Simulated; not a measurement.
# The tellurium atom (triplet): wave-function methods side by side, def2-TZVP, part 2 of 2

Gaussian basis; def2-TZVP, core rule «outside noble gas», up to 9 orbitals frozen. Earlier steps stand in the parts before.

## 10. CASSCF and MRCISD+Q(relaxed), 6 electrons in 4 orbitals

Input file in.yaml:

```yaml
crystal:
  periodic: [false, false, false]
  atoms:
    - {symbol: Te, position_ang: [0.000000, 0.000000, 0.000000]}
basis:
  gaussian: {orbitals: def2-TZVP}
magnetization: {spin_polarized: false, initial_magnetization: 2}
correlation: {method: fic_mrcisd_q_relaxed, electrons: outside_noble_gas, active_space: {window: {electrons: 6, orbitals: 4}, shells: [{species: Te, l: s, shell: 5}, {species: Te, l: p, shell: 5}]}}
```

The run is started by

```sh
> dft run in.yaml --threads 1 --pin off --events-out ev --progress --plain --max-ram 2393MiB
```

Log, shortened:

```text
Functional definition: HF
  name "HF"
  cite "Fock, Z. Phys. 61, 126 (1930) doi:10.1007/BF01340294"
  parent pbe
[...]
479 factors; integrals over basis functions are off by at most 1.9e-8 eV
[...]
mean field -7265.45831778 eV, -267.0006684739 hartree, gradient 3.6e-6 eV, S^2 2.000000; 3 other end points of the search recorded, 0 dependent functions left out
reference -7265.45831778 eV, -267.0006684739 hartree; 13, 11 occupied and 37, 39 virtual orbitals, 479 factors
state -7265.45831778 eV, -267.0006684739 hartree
contracted CI cycle   1: correlation 0.00000000 eV, 0.0000000000 hartree, residual 1.22e1 eV
contracted CI cycle   2: correlation -2.71020086 eV, -0.0995980446 hartree, residual 1.95e0 eV
contracted CI cycle   3: correlation -2.79598411 eV, -0.1027505208 hartree, residual 3.60e-1 eV
contracted CI cycle   4: correlation -2.79882770 eV, -0.1028550208 hartree, residual 6.78e-2 eV
contracted CI cycle   5: correlation -2.79891050 eV, -0.1028580638 hartree, residual 1.56e-2 eV
contracted CI cycle   6: correlation -2.79891398 eV, -0.1028581918 hartree, residual 3.17e-3 eV
contracted CI cycle   7: correlation -2.79891408 eV, -0.1028581954 hartree, residual 6.66e-4 eV
state -7265.45831778 eV, -267.0006684739 hartree; corrected -7268.43911268 eV, -267.1102106660 hartree
Total energy: -7268.43911268 eV, -267.1102106660 hartree
Checks for a lower state left out: starts, orbital_swaps
```

It took 0.72 s on 1 thread of Intel Xeon 6975P-C, shared host.

From the report: 2 determinants; active occupations 2.00, 2.00, 1.00, 1.00.

## 11. CASSCF and NEVPT4(SD), 6 electrons in 4 orbitals

Input file in.yaml:

```yaml
crystal:
  periodic: [false, false, false]
  atoms:
    - {symbol: Te, position_ang: [0.000000, 0.000000, 0.000000]}
basis:
  gaussian: {orbitals: def2-TZVP}
magnetization: {spin_polarized: false, initial_magnetization: 2}
correlation: {method: fic_nevpt4_sd, electrons: outside_noble_gas, active_space: {window: {electrons: 6, orbitals: 4}, shells: [{species: Te, l: s, shell: 5}, {species: Te, l: p, shell: 5}]}}
```

Same command.

Log:

```text
Functional definition: HF
  name "HF"
  cite "Fock, Z. Phys. 61, 126 (1930) doi:10.1007/BF01340294"
  parent pbe
  exchange = exact_x
  correlation = 0
479 factors; integrals over basis functions are off by at most 1.9e-8 eV
mean field evaluation 1: about -7265.3010 eV, gradient 4.6e0 eV
mean field evaluation 2: about -7265.3010 eV, gradient 4.6e0 eV
mean field evaluation 4: about -7265.4581 eV, gradient 4.7e-1 eV
mean field evaluation 8: about -7265.4583 eV, gradient 2.4e-4 eV
mean field evaluation 16: about -7265.4583 eV, gradient 4.8e-7 eV
mean field -7265.45831778 eV, -267.0006684739 hartree, gradient 3.6e-6 eV, S^2 2.000000; 3 other end points of the search recorded, 0 dependent functions left out
reference -7265.45831778 eV, -267.0006684739 hartree; 13, 11 occupied and 37, 39 virtual orbitals, 479 factors
state -7265.45831778 eV, -267.0006684739 hartree
state -7265.45831778 eV, -267.0006684739 hartree; corrected -7268.36742394 eV, -267.1075761535 hartree
Total energy: -7268.36742394 eV, -267.1075761535 hartree
Checks for a lower state left out: starts, orbital_swaps
```

Wall time 0.66 s (1 thread of Intel Xeon 6975P-C, shared host).

From the report: 2 determinants; active occupations 2.00, 2.00, 1.00, 1.00.

## 12. CASSCF and NEVPT2, 6 electrons in 4 orbitals

Input file in.yaml:

```yaml
crystal:
  periodic: [false, false, false]
  atoms:
    - {symbol: Te, position_ang: [0.000000, 0.000000, 0.000000]}
basis:
  gaussian: {orbitals: def2-TZVP}
magnetization: {spin_polarized: false, initial_magnetization: 2}
correlation: {method: sc_nevpt2, electrons: outside_noble_gas, active_space: {window: {electrons: 6, orbitals: 4}, shells: [{species: Te, l: s, shell: 5}, {species: Te, l: p, shell: 5}]}}
```

The command is unchanged.

Log:

```text
Functional definition: HF
  name "HF"
  cite "Fock, Z. Phys. 61, 126 (1930) doi:10.1007/BF01340294"
  parent pbe
  exchange = exact_x
  correlation = 0
479 factors; integrals over basis functions are off by at most 1.9e-8 eV
mean field evaluation 1: about -7265.3010 eV, gradient 4.6e0 eV
mean field evaluation 2: about -7265.3010 eV, gradient 4.6e0 eV
mean field evaluation 4: about -7265.4581 eV, gradient 4.7e-1 eV
mean field evaluation 8: about -7265.4583 eV, gradient 2.4e-4 eV
mean field evaluation 16: about -7265.4583 eV, gradient 4.8e-7 eV
mean field -7265.45831778 eV, -267.0006684739 hartree, gradient 3.6e-6 eV, S^2 2.000000; 3 other end points of the search recorded, 0 dependent functions left out
reference -7265.45831778 eV, -267.0006684739 hartree; 13, 11 occupied and 37, 39 virtual orbitals, 479 factors
state -7265.45831778 eV, -267.0006684739 hartree
state -7265.45831778 eV, -267.0006684739 hartree; corrected -7267.72243481 eV, -267.0838732401 hartree
Total energy: -7267.72243481 eV, -267.0838732401 hartree
Checks for a lower state left out: starts, orbital_swaps
```

It took 0.48 s on 1 thread of Intel Xeon 6975P-C, shared host.

From the report: 2 determinants; active occupations 2.00, 2.00, 1.00, 1.00.

## 13. Full CI

Input file in.yaml:

```yaml
crystal:
  periodic: [false, false, false]
  atoms:
    - {symbol: Te, position_ang: [0.000000, 0.000000, 0.000000]}
basis:
  gaussian: {orbitals: def2-TZVP}
magnetization: {spin_polarized: false, initial_magnetization: 2}
correlation: {method: fci, electrons: outside_noble_gas}
```

Same command.

Log:

```text
Functional definition: HF
  name "HF"
  cite "Fock, Z. Phys. 61, 126 (1930) doi:10.1007/BF01340294"
  parent pbe
  exchange = exact_x
  correlation = 0
479 factors; integrals over basis functions are off by at most 1.9e-8 eV
mean field evaluation 1: about -7265.3010 eV, gradient 4.6e0 eV
mean field evaluation 2: about -7265.3010 eV, gradient 4.6e0 eV
mean field evaluation 4: about -7265.4581 eV, gradient 4.7e-1 eV
mean field evaluation 8: about -7265.4583 eV, gradient 2.4e-4 eV
mean field evaluation 16: about -7265.4583 eV, gradient 4.8e-7 eV
mean field -7265.45831778 eV, -267.0006684739 hartree, gradient 3.6e-6 eV, S^2 2.000000; 3 other end points of the search recorded, 0 dependent functions left out
mean field evaluation 32: about -7265.3636 eV, gradient 4.6e0 eV
9 core orbitals not correlated: weight in the atoms' cores, before any rotation towards them, 1.000 or more for the frozen orbitals, at most 0.000 for the correlated occupied ones
reference -7265.45831778 eV, -267.0006684739 hartree; 4, 2 occupied and 37, 39 virtual orbitals, 479 factors
state -7268.45285089 eV, -267.1107155359 hartree
Total energy: -7268.45285089 eV, -267.1107155359 hartree
```

It took 2.6 min on 1 thread of Intel Xeon 6975P-C, shared host; peak memory 1.5 GiB.

From the report: 14,203,048 determinants, symmetry B3g.

## 14. How many determinants matter

Natural occupations of the FCI state about the gap (report; correlated orbitals 1 to 10): 1.956, 1.940, 0.991, 0.991, 0.019, 0.018, 0.018, 0.013, 0.013, 0.009. The count of effectively unpaired electrons, Σ n²(2 − n)², is 2.03; a single determinant of this spin has 2.

## 15. Misses and costs

The yardstick is full CI for this spin, exact in this basis with these frozen cores. Rows without a time come out of other runs: HF, MP2 and CCSD of CCSD(T), CCSDT of CCSDT(Q), CASSCF and MRCISD of the multireference runs.

Differences are taken before rounding.

```csv
method,energy from the lowest RHF (kcal/mol),from FCI (kcal/mol),time
RHF,0.00,+69.06,
UHF,-3.07,+65.99,
RMP2,-56.43,+12.63,
UMP2,-56.19,+12.87,
CISD,-65.27,+3.78,1.1 s
RCCSD,-66.61,+2.45,
UCCSD,-67.04,+2.01,
RCCSD(T),-68.67,+0.39,0.84 s
UCCSD(T),-69.01,+0.04,0.75 s
BCCD(T),-68.67,+0.39,1 s
RCCSDT,-69.03,+0.03,
UCCSDT,-69.38,-0.32,
RCCSDT(Q),-69.07,-0.02,9.5 s
UCCSDT(Q),-69.43,-0.37,8 s
CASSCF valence,0.00,+69.06,
NEVPT2 valence,-52.21,+16.84,0.48 s
NEVPT4(SD) valence,-67.09,+1.97,0.66 s
MRCISD valence,-64.54,+4.51,
MRCISD+Q valence,-68.74,+0.32,0.66 s
MRCISD+Q(relaxed) valence,-68.74,+0.32,0.72 s
FCI,-69.06,0,2.6 min
```

Among the levels timed on like hardware and quicker than the yardstick, those that no quicker one beats, quickest first: NEVPT2 valence (0.48 s, +16.84 kcal/mol); MRCISD+Q valence (0.66 s, +0.32 kcal/mol); UCCSD(T) (0.75 s, +0.04 kcal/mol); RCCSDT(Q) (9.5 s, -0.02 kcal/mol). Runs this short are mostly start-up, so their order is noise.

## 16. Outcome

This closing draws on all 2 parts.

```
                         quantity                                                                                                           value
         FCI below the RHF energy                                                                                                      -2.9945 eV
                    RMP2 from FCI                                                                                                 +12.63 kcal/mol
                    UMP2 from FCI                                                                                                 +12.87 kcal/mol
                   RCCSD from FCI                                                                                                  +2.45 kcal/mol
                RCCSD(T) from FCI                                                                                                  +0.39 kcal/mol
                UCCSD(T) from FCI                                                                                                  +0.04 kcal/mol
               RCCSDT(Q) from FCI                                                                                                  -0.02 kcal/mol
               UCCSDT(Q) from FCI                                                                                                  -0.37 kcal/mol
          NEVPT2 valence from FCI                                                                                                 +16.84 kcal/mol
      NEVPT4(SD) valence from FCI                                                                                                  +1.97 kcal/mol
        MRCISD+Q valence from FCI                                                                                                  +0.32 kcal/mol
levels within 1 kcal/mol (43 meV)  RCCSD(T), UCCSD(T), BCCD(T), RCCSDT, UCCSDT, RCCSDT(Q), UCCSDT(Q), MRCISD+Q valence, MRCISD+Q(relaxed) valence
                    T1 diagnostic                                                                                                           0.015
   effectively unpaired electrons                                                                                                            2.03
```

In words: RCCSD(T) lands +0.39 kcal/mol from the yardstick (0.6 % of the correlation energy). UCCSDT, UCCSDT(Q) fall below full CI: unrestricted runs freeze a spin-polarised core, another one than full CI's, and coupled cluster isn't variational. One determinant dominates. Of the multireference levels listed MRCISD+Q valence comes nearest in total energy (+0.32 kcal/mol), which doesn't show that its space is the better one. These misses are within one basis, not against nature; the frozen cores of restricted and unrestricted runs differ, which can shift their rows.
